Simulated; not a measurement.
Program: an electronic-structure code.

input.yaml

```yaml
crystal:
  lattice:
    - [5.8068, 0.0, 0.0]
    - [0.0, 5.6794, 0.0]
    - [0.0, 0.0, 17.705115]
  atoms:
    - { symbol: W, position: [0.0, 0.0, 0.0564809] }
    - { symbol: C, position: [-0.00126479, 0.24997426, 0.14515995] }
    - { symbol: W, position: [0.24890486, -0.00062832, 0.19484953] }
    - { symbol: C, position: [0.24611936, 0.24994318, 0.28472557] }
    - { symbol: W, position: [-0.00121035, 0.00520979, 0.33263108] }
    - { symbol: C, position: [-0.24668526, 0.24995926, 0.37409865] }
    - { symbol: W, position: [0.0, 0.5, 0.0564809] }
    - { symbol: C, position: [0.00024493, 0.74998447, 0.14516955] }
    - { symbol: W, position: [0.24890187, 0.50052697, 0.19485259] }
    - { symbol: C, position: [0.25072453, 0.74995371, 0.28583466] }
    - { symbol: W, position: [-0.00117033, 0.49478053, 0.33262107] }
    - { symbol: C, position: [0.22238571, 0.74998003, 0.38182949] }
    - { symbol: W, position: [0.5, 0.0, 0.0564809] }
    - { symbol: C, position: [0.49792362, 0.24997922, 0.14492824] }
    - { symbol: W, position: [0.74879662, -0.00223355, 0.19463418] }
    - { symbol: C, position: [0.73987345, 0.24996381, 0.28306489] }
    - { symbol: W, position: [0.50102175, 0.00610934, 0.33413742] }
    - { symbol: C, position: [0.24853423, 0.249983, 0.3746137] }
    - { symbol: W, position: [0.5, 0.5, 0.0564809] }
    - { symbol: C, position: [0.49898116, 0.74997124, 0.14557994] }
    - { symbol: W, position: [0.74879961, 0.50218449, 0.19463461] }
    - { symbol: C, position: [0.74867982, 0.74998466, 0.28794104] }
    - { symbol: W, position: [0.50099507, 0.49376536, 0.33414645] }
    - { symbol: C, position: [0.4382225, 0.74993512, 0.4197235] }
    - { symbol: H, position: [0.46008288, 0.7499534, 0.48086547] }
basis:
  ecutwfc: 420.0
kpoints:
  mp_grid: { grid: [3, 3, 1] }
hamiltonian:
  xc: lda
scf:
  occupations: { method: fermi_dirac, width: 0.15 }
  lower_state_search: "off"
neb:
  images: 3
  f_tol: 0.03
  initial_path: idpp
  max_iterations: 80
  constraints: [{ sites: [0, 6, 12, 18] }]
  final_atoms:
    - { symbol: W, position: [0.0, 0.0, 0.0564809] }
    - { symbol: C, position: [-0.00207638, 0.24997922, 0.14492824] }
    - { symbol: W, position: [0.24879662, -0.00223355, 0.19463418] }
    - { symbol: C, position: [0.23987345, 0.24996381, 0.28306489] }
    - { symbol: W, position: [0.00102175, 0.00610934, 0.33413742] }
    - { symbol: C, position: [-0.25146577, 0.249983, 0.3746137] }
    - { symbol: W, position: [0.0, 0.5, 0.0564809] }
    - { symbol: C, position: [-0.00101884, 0.74997124, 0.14557994] }
    - { symbol: W, position: [0.24879961, 0.50218449, 0.19463461] }
    - { symbol: C, position: [0.24867982, 0.74998466, 0.28794104] }
    - { symbol: W, position: [0.00099507, 0.49376536, 0.33414645] }
    - { symbol: C, position: [0.24867982, 0.74998466, 0.28794104] }
    - { symbol: W, position: [0.5, 0.0, 0.0564809] }
    - { symbol: C, position: [0.49873521, 0.24997426, 0.14515995] }
    - { symbol: W, position: [0.74890486, -0.00062832, 0.19484953] }
    - { symbol: C, position: [0.74611936, 0.24994318, 0.28472557] }
    - { symbol: W, position: [0.49878965, 0.00520979, 0.33263108] }
    - { symbol: C, position: [0.25331474, 0.24995926, 0.37409865] }
    - { symbol: W, position: [0.5, 0.5, 0.0564809] }
    - { symbol: C, position: [0.50024493, 0.74998447, 0.14516955] }
    - { symbol: W, position: [0.74890187, 0.50052697, 0.19485259] }
    - { symbol: C, position: [0.75072453, 0.74995371, 0.28583466] }
    - { symbol: W, position: [0.49882967, 0.49478053, 0.33262107] }
    - { symbol: C, position: [0.72238571, 0.74998003, 0.38182949] }
    - { symbol: H, position: [0.96008288, 0.7499534, 0.48086547] }
  order_check: true
```

Run as:

```bash
$ dft run input.yaml --threads 4 --pin off --max-ram 10240MiB --backend cpu --events-out ev --progress --plain --runs-dir out
```

Problem. What happens?

Solution. The program refused the input.

```
Error: invalid value for `neb.final_atoms`: atoms 9 and 11 coincide, 0.00e0 Å apart — within crystal.symmetry.tolerance (1e-5 of a cell vector) on every axis, the bar that crystal.atoms meet: set the two apart
```
